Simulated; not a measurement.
# H4CN2O: from the listed structure to its properties, part 3 of 3

This session takes H4CN2O and sets out to find the equilibrium cell.

DFT PBE+D3(BJ), scalar-relativistic, plane waves, PAW.

## Step 4: Full relaxation

File input.yaml:

```yaml
crystal:
  lattice:
    - [5.5536681346, 0.0, 0.0]
    - [0.0, 5.5536681346, 0.0]
    - [0.0, 0.0, 4.6800243698]
  atoms:
    - { symbol: H, position: [0.2607383652, 0.7607383652, 0.2833510052] }
    - { symbol: H, position: [0.7607383652, 0.7392616348, 0.7166489948] }
    - { symbol: H, position: [0.7392616348, 0.2392616348, 0.2833510052] }
    - { symbol: H, position: [0.2392616348, 0.2607383652, 0.7166489948] }
    - { symbol: H, position: [0.1447536153, 0.6447536153, 0.9606578665] }
    - { symbol: H, position: [0.6447536153, 0.8552463847, 0.0393421335] }
    - { symbol: H, position: [0.8552463847, 0.3552463847, 0.9606578665] }
    - { symbol: H, position: [0.3552463847, 0.1447536153, 0.0393421335] }
    - { symbol: C, position: [0.0, 0.5, 0.3282444787] }
    - { symbol: C, position: [0.5, 0.0, 0.6717555213] }
    - { symbol: "N", position: [0.1467321411, 0.6467321411, 0.178485794] }
    - { symbol: "N", position: [0.6467321411, 0.8532678589, 0.821514206] }
    - { symbol: "N", position: [0.8532678589, 0.3532678589, 0.178485794] }
    - { symbol: "N", position: [0.3532678589, 0.1467321411, 0.821514206] }
    - { symbol: O, position: [0.0, 0.5, 0.6002646002] }
    - { symbol: O, position: [0.5, 0.0, 0.3997353998] }
basis:
  ecutwfc: 420
kpoints:
  mp_grid: { grid: [4, 4, 6] }
hamiltonian:
  xc: pbe
  dispersion: d3bj
scf:
  occupations: { method: gaussian, width: 0.02 }
output:
  forces: true
  stress: true
  eigenvalues: true
relax:
  adjacent_minimum: "off"
  f_tol: 0.005
  max_steps: 80
  cell: { stress_tol: 0.05 }
```

On the command line:

```bash
dft run input.yaml --threads 4 --pin off --max-ram 10240MiB --backend cpu --events-out ev --progress --plain --runs-dir out
```

Log:

```text
Warning: RAYON_NUM_THREADS=4 ignored (pool sized by the plan → 4); use --threads N
Engine: dft, x86_64-unknown-linux-gnu
Pseudopotentials: kind: paw
Pseudopotential: H, paw, valence charge 1, recommended cutoff 420 eV (normal), H.paw
Pseudopotential: C, paw, valence charge 4, recommended cutoff 420 eV (normal), C.paw
Pseudopotential: N, paw, valence charge 5, recommended cutoff 420 eV (normal), N.paw
Pseudopotential: O, paw, valence charge 6, recommended cutoff 420 eV (normal), O.paw
Functional definition: PBE
  parameter kappa = 0.804
  parameter beta = 0.06672455060314922
  exchange = pbe_x(kappa = kappa, mu = beta*pi^2/3)
  correlation = pbe_c(beta = beta)
Crystal: 16 atoms, lattice volume = 144.347 Å³
Basis set: ecut = 420 eV, 2803 PW (Γ), exchange–correlation on 80×80×64 points (8 copies of the dense FFT grid, shifted against one another)
Bands: 40, of which v1, the nominal top of the filled ones, is band 24 counted from 1 (23 counted from 0)
Symmetry: 8 space group operations
Space group: P-421m (ITA 113), of the structure as read, at distance tolerance 5.2e-5 Å
k-points: 24 of 96 (time reversal used)
Non-local potential: H, projectors of the file, l = 0: 2, l = 1: 1
Non-local potential: C, projectors of the file, l = 0: 2, l = 1: 2, l = 2: 1
Non-local potential: N, projectors of the file, l = 0: 2, l = 1: 2, l = 2: 1
Non-local potential: O, projectors of the file, l = 0: 2, l = 1: 2, l = 2: 1
PAW form: soft (Blöchl's): semilocal exchange-correlation on the pseudo side does not see the compensation charge
PAW one-centre angular grid: H, 110 points (default); XC on 64 Gauss nodes
PAW one-centre angular grid: C, 110 points (default); XC on 64 Gauss nodes
PAW one-centre angular grid: N, 110 points (default); XC on 64 Gauss nodes
PAW one-centre angular grid: O, 110 points (default); XC on 64 Gauss nodes
Initial density: superposition of atomic densities (neutral atoms: chi_scale 0, normalization atom), corrected by the library's trained network
Initial wavefunctions: pseudopotential atomic-orbital guess
Functional: x = pbe(κ = 0.804, μ = 0.2195149727645171), c = pbe(β = 0.06672455060314922)
SCF iter   1: F=—  HF=-3304.159644 eV  |F-HF|=—  |Δ(HF+E_count)|=         —  Δρ=4.29e-3  dr2=2.40e-2  ethr=1.77e-3  ⟨swp⟩=6.0  Hψ=4384  notcnv=0  defer=39
preconditioner: auto → Resta (q_TF=auto, 2.271 Å⁻¹)  ε∞=2.5  [insulator: Δε(μ)=5.083 eV  Ē_g=17.499 eV  σ=0.020 eV  W_gap=1.00  n_scr=30 (ndim 8)  ℏωp=21.4 eV  f_vac=0.182  D(μ)=0.00/eV (n_scr^D=0)  ε∞_Penn≈2.5]
SCF iter   2: F=—  HF=-3304.156128 eV  |F-HF|=—  |Δ(HF+E_count)|=   3.52e-3  Δρ=2.34e-3  dr2=3.89e-3  ethr=5.01e-5  ⟨swp⟩=2.5  Hψ=1867  notcnv=0  defer=257
SCF iter   3: F=—  HF=-3304.155011 eV  |F-HF|=—  |Δ(HF+E_count)|=   1.12e-3  Δρ=9.13e-4  dr2=8.50e-4  ethr=8.10e-6  ⟨swp⟩=2.1  Hψ=1406  notcnv=0  defer=257
SCF iter   4: F=—  HF=-3304.154996 eV  |F-HF|=—  |Δ(HF+E_count)|=   1.53e-5  Δρ=4.39e-4  dr2=2.05e-4  ethr=1.77e-6  ⟨swp⟩=3.0  Hψ=1257  notcnv=0  defer=257
SCF iter   5: F=—  HF=-3304.155024 eV  |F-HF|=—  |Δ(HF+E_count)|=   2.84e-5  Δρ=1.07e-4  dr2=1.64e-5  ethr=4.27e-7  ⟨swp⟩=2.8  Hψ=1474  notcnv=0  defer=257
SCF iter   6: F=—  HF=-3304.154895 eV  |F-HF|=—  |Δ(HF+E_count)|=   1.29e-4  Δρ=2.19e-5  dr2=9.17e-7  ethr=3.41e-8  ⟨swp⟩=2.1  Hψ=1198  notcnv=0  defer=257
SCF iter   7: F=-3304.154896 eV  HF=-3304.154896 eV  |F-HF|=5.51e-8  |Δ(HF+E_count)|=   5.27e-7  Δρ=6.97e-6  dr2=6.70e-8  ethr=2.08e-10  ⟨swp⟩=9.9  Hψ=5368  notcnv=0
SCF 1 converged in 7 iterations: F = -3304.154896 eV  dr2 = 6.70e-8
relax step   1: F+E_penalty+E_count = -3304.15489590 eV  Δ(F+E_penalty+E_count) = +0.000e0 eV  max|allowed force component| = 1.549e-2 eV/Å  Δτ_max = 0.0000 Å  P = -0.116 GPa  Ω = 144.347 Å³  (7 SCF iters, dr2 threshold 1.00e-7 eV, accepted)
Crystal: 16 atoms, lattice volume = 143.988 Å³
Initial density: handed on by an earlier stage of this run
Initial wavefunctions: those handed on with the density
iter 1 solved again at ethr=4.14e-7 eV; its pass at ethr=3.10e-3 eV (dr2=1.99e-4 eV) is discarded
SCF iter   1: F=—  HF=-3304.156604 eV  |F-HF|=—  |Δ(HF+E_count)|=         —  Δρ=4.17e-4  dr2=1.86e-4  ethr=4.14e-7  ⟨swp⟩=2.1  Hψ=3693  notcnv=0
preconditioner: auto → Resta (q_TF=auto, 2.272 Å⁻¹)  ε∞=2.5  [insulator: Δε(μ)=5.135 eV  Ē_g=17.508 eV  σ=0.020 eV  W_gap=1.00  n_scr=30 (ndim 8)  ℏωp=21.4 eV  f_vac=0.179  D(μ)=0.00/eV (n_scr^D=0)  ε∞_Penn≈2.5]
SCF iter   2: F=—  HF=-3304.156566 eV  |F-HF|=—  |Δ(HF+E_count)|=   3.82e-5  Δρ=2.12e-4  dr2=3.57e-5  ethr=3.88e-7  ⟨swp⟩=2.3  Hψ=1398  notcnv=0
SCF iter   3: F=—  HF=-3304.156435 eV  |F-HF|=—  |Δ(HF+E_count)|=   1.31e-4  Δρ=7.32e-5  dr2=7.02e-6  ethr=7.44e-8  ⟨swp⟩=2.7  Hψ=1598  notcnv=0
SCF iter   4: F=—  HF=-3304.156435 eV  |F-HF|=—  |Δ(HF+E_count)|=   5.86e-7  Δρ=2.20e-5  dr2=5.85e-7  ethr=1.46e-8  ⟨swp⟩=3.0  Hψ=1536  notcnv=0
SCF iter   5: F=—  HF=-3304.156435 eV  |F-HF|=—  |Δ(HF+E_count)|=   6.41e-8  Δρ=9.02e-6  dr2=7.78e-8  ethr=1.22e-9  ⟨swp⟩=2.5  Hψ=1544  notcnv=0
SCF iter   6: F=-3304.156435 eV  HF=-3304.156435 eV  |F-HF|=7.47e-9  |Δ(HF+E_count)|=   7.33e-8  Δρ=1.76e-6  dr2=3.99e-9  ethr=1.38e-10  ⟨swp⟩=6.2  Hψ=3945  notcnv=0
SCF 2 converged in 6 iterations: F = -3304.156435 eV  dr2 = 3.99e-9
relax step   2: F+E_penalty+E_count = -3304.15643468 eV  Δ(F+E_penalty+E_count) = -1.539e-3 eV  max|allowed force component| = 2.154e-2 eV/Å  Δτ_max = 0.0021 Å  P = -0.015 GPa  Ω = 143.988 Å³  energy of the carried Pulay correction = +1.428e-3 eV  (6 SCF iters, dr2 threshold 6.60e-8 eV, accepted)
Crystal: 16 atoms, lattice volume = 143.915 Å³
iter 1 solved again at ethr=1.21e-7 eV; its pass at ethr=3.10e-3 eV (dr2=5.82e-5 eV) is discarded
SCF iter   1: F=—  HF=-3304.156891 eV  |F-HF|=—  |Δ(HF+E_count)|=         —  Δρ=2.70e-4  dr2=4.84e-5  ethr=1.21e-7  ⟨swp⟩=2.0  Hψ=3694  notcnv=0
preconditioner: auto → Resta (q_TF=auto, 2.272 Å⁻¹)  ε∞=2.5  [insulator: Δε(μ)=5.136 eV  Ē_g=17.510 eV  σ=0.020 eV  W_gap=1.00  n_scr=30 (ndim 8)  ℏωp=21.4 eV  f_vac=0.179  D(μ)=0.00/eV (n_scr^D=0)  ε∞_Penn≈2.5]
SCF iter   2: F=—  HF=-3304.156756 eV  |F-HF|=—  |Δ(HF+E_count)|=   1.35e-4  Δρ=1.26e-4  dr2=8.94e-6  ethr=1.01e-7  ⟨swp⟩=2.1  Hψ=1365  notcnv=0
SCF iter   3: F=—  HF=-3304.156754 eV  |F-HF|=—  |Δ(HF+E_count)|=   1.57e-6  Δρ=2.02e-5  dr2=4.00e-7  ethr=1.86e-8  ⟨swp⟩=2.9  Hψ=1535  notcnv=0
SCF iter   4: F=—  HF=-3304.156754 eV  |F-HF|=—  |Δ(HF+E_count)|=   4.75e-8  Δρ=8.50e-6  dr2=7.90e-8  ethr=8.32e-10  ⟨swp⟩=2.2  Hψ=1407  notcnv=0
SCF iter   5: F=-3304.156754 eV  HF=-3304.156754 eV  |F-HF|=5.34e-9  |Δ(HF+E_count)|=   9.92e-9  Δρ=2.82e-6  dr2=8.09e-9  ethr=6.04e-11  ⟨swp⟩=6.2  Hψ=3223  notcnv=0
SCF 3 converged in 5 iterations: F = -3304.156754 eV  dr2 = 8.09e-9
relax step   3: F+E_penalty+E_count = -3304.15675411 eV  Δ(F+E_penalty+E_count) = -3.194e-4 eV  max|allowed force component| = 1.056e-2 eV/Å  Δτ_max = 0.0014 Å  P = +0.017 GPa  Ω = 143.915 Å³  energy of the carried Pulay correction = +1.722e-3 eV  (5 SCF iters, dr2 threshold 2.90e-8 eV, accepted)
[... 9 lines left out ...]
relax step   4: F+E_penalty+E_count = -3304.15684417 eV  Δ(F+E_penalty+E_count) = -9.006e-5 eV  max|allowed force component| = 3.039e-3 eV/Å  Δτ_max = 0.0006 Å  P = +0.008 GPa  Ω = 143.894 Å³  energy of the carried Pulay correction = +1.805e-3 eV  (5 SCF iters, dr2 threshold 6.98e-9 eV, accepted)
[... 9 lines left out ...]
relax step   5: F+E_penalty+E_count = -3304.15460521 eV  Δ(F+E_penalty+E_count) = +2.239e-3 eV  max|allowed force component| = 3.205e-3 eV/Å  Δτ_max = 0.0000 Å  P = -0.011 GPa  Ω = 143.894 Å³  stress off target by 7.62e-2 GPa  SCF on the basis re-selected at this cell (its energy is not comparable with the rows above)  (5 SCF iters)
[... 12 lines left out ...]
relax step   6: F+E_penalty+E_count = -3304.15460651 eV  Δ(F+E_penalty+E_count) = -1.295e-6 eV  max|allowed force component| = 7.514e-3 eV/Å  Δτ_max = 0.0027 Å  P = +0.016 GPa  Ω = 143.869 Å³  energy of the carried Pulay correction = -6.227e-5 eV  (6 SCF iters, dr2 threshold 1.45e-8 eV, accepted)
[... 9 lines left out ...]
relax step   7: F+E_penalty+E_count = -3304.15445409 eV  Δ(F+E_penalty+E_count) = +1.524e-4 eV  max|allowed force component| = 6.840e-4 eV/Å  Δτ_max = 0.0003 Å  P = +0.001 GPa  Ω = 143.911 Å³  energy of the carried Pulay correction = -2.195e-4 eV  (5 SCF iters, dr2 threshold 3.53e-9 eV, accepted)
iter 1 solved again at ethr=2.11e-7 eV; its pass at ethr=3.10e-3 eV (dr2=1.01e-4 eV) is discarded
SCF iter   1: F=—  HF=-3304.154988 eV  |F-HF|=—  |Δ(HF+E_count)|=         —  Δρ=4.34e-5  dr2=8.67e-8  ethr=2.11e-7  ⟨swp⟩=3.8  Hψ=7292  notcnv=0
preconditioner: auto → Resta (q_TF=auto, 2.272 Å⁻¹)  ε∞=2.5  [insulator: Δε(μ)=5.133 eV  Ē_g=17.510 eV  σ=0.020 eV  W_gap=1.00  n_scr=30 (ndim 8)  ℏωp=21.4 eV  f_vac=0.180  D(μ)=0.00/eV (n_scr^D=0)  ε∞_Penn≈2.5]
SCF iter   2: F=—  HF=-3304.154970 eV  |F-HF|=—  |Δ(HF+E_count)|=   1.76e-5  Δρ=2.19e-5  dr2=2.22e-8  ethr=1.81e-10  ⟨swp⟩=3.0  Hψ=1808  notcnv=0
SCF iter   3: F=—  HF=-3304.155008 eV  |F-HF|=—  |Δ(HF+E_count)|=   3.74e-5  Δρ=3.01e-6  dr2=6.11e-9  ethr=4.63e-11  ⟨swp⟩=2.0  Hψ=1460  notcnv=0
SCF iter   4: F=-3304.155008 eV  HF=-3304.155008 eV  |F-HF|=1.39e-9  |Δ(HF+E_count)|=   2.87e-7  Δρ=3.75e-7  dr2=9.22e-11  ethr=1.00e-12  ⟨swp⟩=4.6  Hψ=4186  notcnv=0
SCF 8 converged in 4 iterations: F = -3304.155008 eV  dr2 = 9.22e-11
relax step   8: F+E_penalty+E_count = -3304.15500804 eV  Δ(F+E_penalty+E_count) = -5.540e-4 eV  max|allowed force component| = 6.741e-4 eV/Å  Δτ_max = 0.0000 Å  P = +0.003 GPa  Ω = 143.911 Å³  stress off target by 9.82e-3 GPa  SCF on the basis re-selected at this cell (its energy is not comparable with the rows above)  (4 SCF iters)
basis re-selected at this cell: Δ(F+E_penalty+E_count) = -5.540e-4 eV, ΔP = +0.003 GPa vs the last step (what re-selecting the basis moved, of the pressure what is left beyond the Pulay correction that the steps carried, after the strain that the cell walked since its last selection, with what the two solves' SCF thresholds leave and, on support functions, any second-order correction that the steps lacked; it is no measure of the basis error at this ecutwfc). This SCF's stress stands 9.82e-3 GPa from its target on what of the cell is left free (relax.cell.stress_tol is 5.00e-2 GPa) and its largest allowed force component is 6.74e-4 eV/Å (relax.f_tol is 5.00e-3 eV/Å): within both
SCF converged after 4 iterations
Free energy (F): -3304.155008 eV
Harris-Foulkes:  -3304.155008 eV  (|F-HF|=1.39e-9)
Internal energy: -3304.155008 eV  (E = F + TS)
E sigma→0 (E₀):  -3304.155008 eV
Fermi energy:    2.848460 eV
--- Per-component energies (eV) ---
  E_band       = -365.585347
  E_kinetic    = 1174.065494
  E_local      = -3228.221058  (includes V_loc(G=0)·N_el)
  E_nonlocal   = 347.605688
  E_hartree    = 1105.829188
  E_xc         = -551.179896
  E_vxc        = -698.990235  (∫ρ·V_xc dr)
  E_paw        = -1032.548114  (= ΣΔE_a)
  E_vpaw       = -171.699267  (= ΣTr[D̂ρ^β])
  E_aug_tail   = -0.004595  (compensation charges beyond the density's cutoff)
  E_ewald      = -1118.733301
  E_disp       = -0.968414  (pairwise vdW)
  E_smearing   = -0.000000  (= −TS)
  E_closure    = -0.000000  (closes the sum)
  Σ components = -3304.155008   (vs F -3304.155008, Δ=0.00e0)
--- Forces (eV/Å), atoms counted from 1 ---
  atom   1  H      0.00067412     0.00067412     0.00047909
  atom   2  H      0.00067412    -0.00067412    -0.00047909
  atom   3  H     -0.00067412    -0.00067412     0.00047909
  atom   4  H     -0.00067412     0.00067412    -0.00047909
  atom   5  H     -0.00025556    -0.00025556     0.00041617
  atom   6  H     -0.00025556     0.00025556    -0.00041617
  atom   7  H      0.00025556     0.00025556     0.00041617
  atom   8  H      0.00025556    -0.00025556    -0.00041617
  atom   9  C     -0.00000000     0.00000000    -0.00001624
  atom  10  C     -0.00000000     0.00000000     0.00001624
  atom  11  N     -0.00065029    -0.00065029    -0.00063061
  atom  12  N     -0.00065029     0.00065029     0.00063061
  atom  13  N      0.00065029     0.00065029    -0.00063061
  atom  14  N      0.00065029    -0.00065029     0.00063061
  atom  15  O     -0.00000000     0.00000000    -0.00033685
  atom  16  O     -0.00000000     0.00000000     0.00033685
  max |Σ_I F_I| component: 2.60e-18 eV/Å
--- Stress (GPa, compression-positive) ---
        0.009575      -0.000000      -0.000000
       -0.000000       0.009575      -0.000000
       -0.000000      -0.000000      -0.009819
  P = ⅓ Tr σ = 0.0031 GPa (0.031 kbar)
--- Band table (eV; the first three rows and the last of 24) ---
  k-point 0: bands = ["-20.1437", "-19.9341", "-16.6432", "-16.5905", "-15.5709", "-15.5709", "-9.5822", "-8.8973", "-8.1164", "-7.1864", "-7.1864", "-7.1854", "-5.7953", "-5.7953", "-4.1663", "-4.1663", "-3.8412", "-3.3797", "-0.8744", "-0.8744", "-0.8161", "-0.3646", "-0.3646", "0.2819", "5.4150", "6.1171", "6.1171", "8.1513", "9.4536", "9.7284", "9.8331", "9.8331", "10.8104", "11.1118", "11.5960", "11.7038", "12.6128", "12.6128", "12.7623", "12.7623"]
  k-point 1: bands = ["-20.1117", "-19.9142", "-16.8023", "-16.5806", "-15.5635", "-15.5635", "-9.4672", "-8.8600", "-7.8917", "-7.2635", "-7.2635", "-7.0727", "-5.7805", "-5.7805", "-4.1649", "-4.1649", "-4.1122", "-3.6831", "-0.7697", "-0.7566", "-0.7566", "-0.3778", "-0.3778", "0.2386", "5.6795", "6.2126", "6.2126", "8.3378", "9.3474", "9.4214", "9.7319", "9.7319", "10.0080", "11.0619", "11.7483", "11.8974", "12.2093", "12.2093", "12.6126", "13.0510"]
  k-point 2: bands = ["-20.0428", "-19.8741", "-17.0247", "-16.6543", "-15.5482", "-15.5482", "-9.2346", "-8.8272", "-7.4123", "-7.4123", "-7.2755", "-6.7522", "-5.7344", "-5.7344", "-4.7383", "-4.4094", "-4.1842", "-4.1842", "-0.6601", "-0.6232", "-0.6232", "-0.2840", "-0.2840", "0.1367", "6.2792", "6.3985", "6.3985", "8.0607", "8.9474", "9.3470", "9.5677", "9.5677", "9.8158", "11.1267", "11.1955", "11.7350", "11.7350", "12.0471", "12.9758", "12.9758"]
  k-point 23: bands = ["-19.9295", "-19.9295", "-16.9077", "-16.9077", "-15.5581", "-15.5581", "-8.9475", "-8.9475", "-7.5209", "-7.5209", "-6.6515", "-6.6515", "-5.7439", "-5.7439", "-5.0108", "-5.0108", "-4.2105", "-4.2105", "-0.7087", "-0.7087", "-0.1977", "-0.1977", "0.0528", "0.0528", "6.2979", "6.2979", "8.3622", "8.3622", "8.6864", "8.6864", "9.2667", "9.2667", "9.5165", "9.5165", "11.8915", "11.8915", "12.0076", "12.0076", "13.3756", "13.3756"]
--- Relaxed structure (6 steps of the walk, 6 accepted, 2 SCFs on fresh bases) ---
  F+E_penalty+E_count = -3304.15500804 eV   max|allowed force component| = 6.741e-4 eV/Å   (the final SCF, on the basis selected at the relaxed cell)
  cell:  # Å, volume = 143.9106 Å³
    - [5.549016085416824, 5.097506218839128e-35, 0.0]
    - [0.0, 5.549016085416824, 1.8860773009704775e-33]
    - [0.0, 1.5893797608963893e-33, 4.673700286143688]
  atoms:
    - { symbol: H, position: [0.26100060219181576, 0.7610006021918158, 0.2832225856349953] }
    - { symbol: H, position: [0.7610006021918158, 0.7389993978081842, 0.7167774143650046] }
    - { symbol: H, position: [0.7389993978081842, 0.2389993978081842, 0.2832225856349953] }
    - { symbol: H, position: [0.2389993978081842, 0.26100060219181576, 0.7167774143650046] }
    - { symbol: H, position: [0.14482619861972088, 0.6448261986197208, 0.9603831205860035] }
    - { symbol: H, position: [0.6448261986197208, 0.8551738013802791, 0.039616879413996296] }
    - { symbol: H, position: [0.8551738013802791, 0.35517380138027904, 0.9603831205860035] }
    - { symbol: H, position: [0.35517380138027904, 0.14482619861972088, 0.039616879413996296] }
    - { symbol: C, position: [-7.320851819521709e-21, 0.5, 0.3282729392296758] }
    - { symbol: C, position: [0.5, 2.7453194323208147e-21, 0.6717270607703242] }
    - { symbol: N, position: [0.14683785205320513, 0.6468378520532052, 0.17846272668260618] }
    - { symbol: N, position: [0.6468378520532052, 0.8531621479467948, 0.8215372733173937] }
    - { symbol: N, position: [0.8531621479467948, 0.3531621479467948, 0.17846272668260618] }
    - { symbol: N, position: [0.3531621479467948, 0.14683785205320513, 0.8215372733173937] }
    - { symbol: O, position: [-7.320851819521891e-21, 0.5, 0.600684382555631] }
    - { symbol: O, position: [0.5, 2.7453194323207752e-21, 0.39931561744436905] }
```

Wall time 27 s (4 threads of Intel Xeon Platinum 8259CL at 2.50GHz (Skylake/Cascade Lake), shared host); peak memory 0.55 GiB.

Step by step:

| step | energy from step 1 (eV/cell) | largest force component (eV/Å) | pressure (GPa) | volume (Å³) |
| --- | --- | --- | --- | --- |
| 1 | 0.0000 | 0.0155 | -0.12 | 144.35 |
| 2 | -0.0015 | 0.0215 | -0.01 | 143.99 |
| 3 | -0.0019 | 0.0106 | 0.02 | 143.91 |
| 4 | -0.0019 | 0.0030 | 0.01 | 143.89 |
| 5 | 0.0003 | 0.0032 | -0.01 | 143.89 |
| 6 | 0.0003 | 0.0075 | 0.02 | 143.87 |
| 7 | 0.0004 | 0.0007 | 0.00 | 143.91 |
| 8 | -0.0001 | 0.0007 | 0.00 | 143.91 |

Step 1 is the start. Steps 5, 8 each repeat the geometry before them on a plane-wave basis chosen anew, so the energy can jump there without any move.

|  | before | after | change |
| --- | --- | --- | --- |
| a (Å) | 5.554 | 5.549 | -0.1 % |
| b (Å) | 5.554 | 5.549 | -0.1 % |
| c (Å) | 4.680 | 4.674 | -0.1 % |
| volume (Å³/atom) | 9.02 | 8.99 | -0.3 % |
| shortest distance (Å) | 1.020 | 1.019 | 0.0 % |
| space group (0.01 Å) | P-42_1m | P-42_1m | same |

The run keeps the 8 symmetry operations of the start, so it could not have lowered the symmetry.

## Step 5: Outcome

The summary covers parts 1 to 3. Changes of volume or cell count from the first structure of part 1.

| quantity | value |
| --- | --- |
| relaxed cell | a = 5.549 Å, b = 5.549 Å, c = 4.674 Å, α = 90.00°, β = 90.00°, γ = 90.00° |
| space group (0.01 Å) | P-42_1m (No. 113) |
| volume | 8.99 Å³/atom |

The relaxed volume is 1.3 % smaller than at the start. The start is a reported cell, which holds thermal expansion that this zero-temperature run lacks.
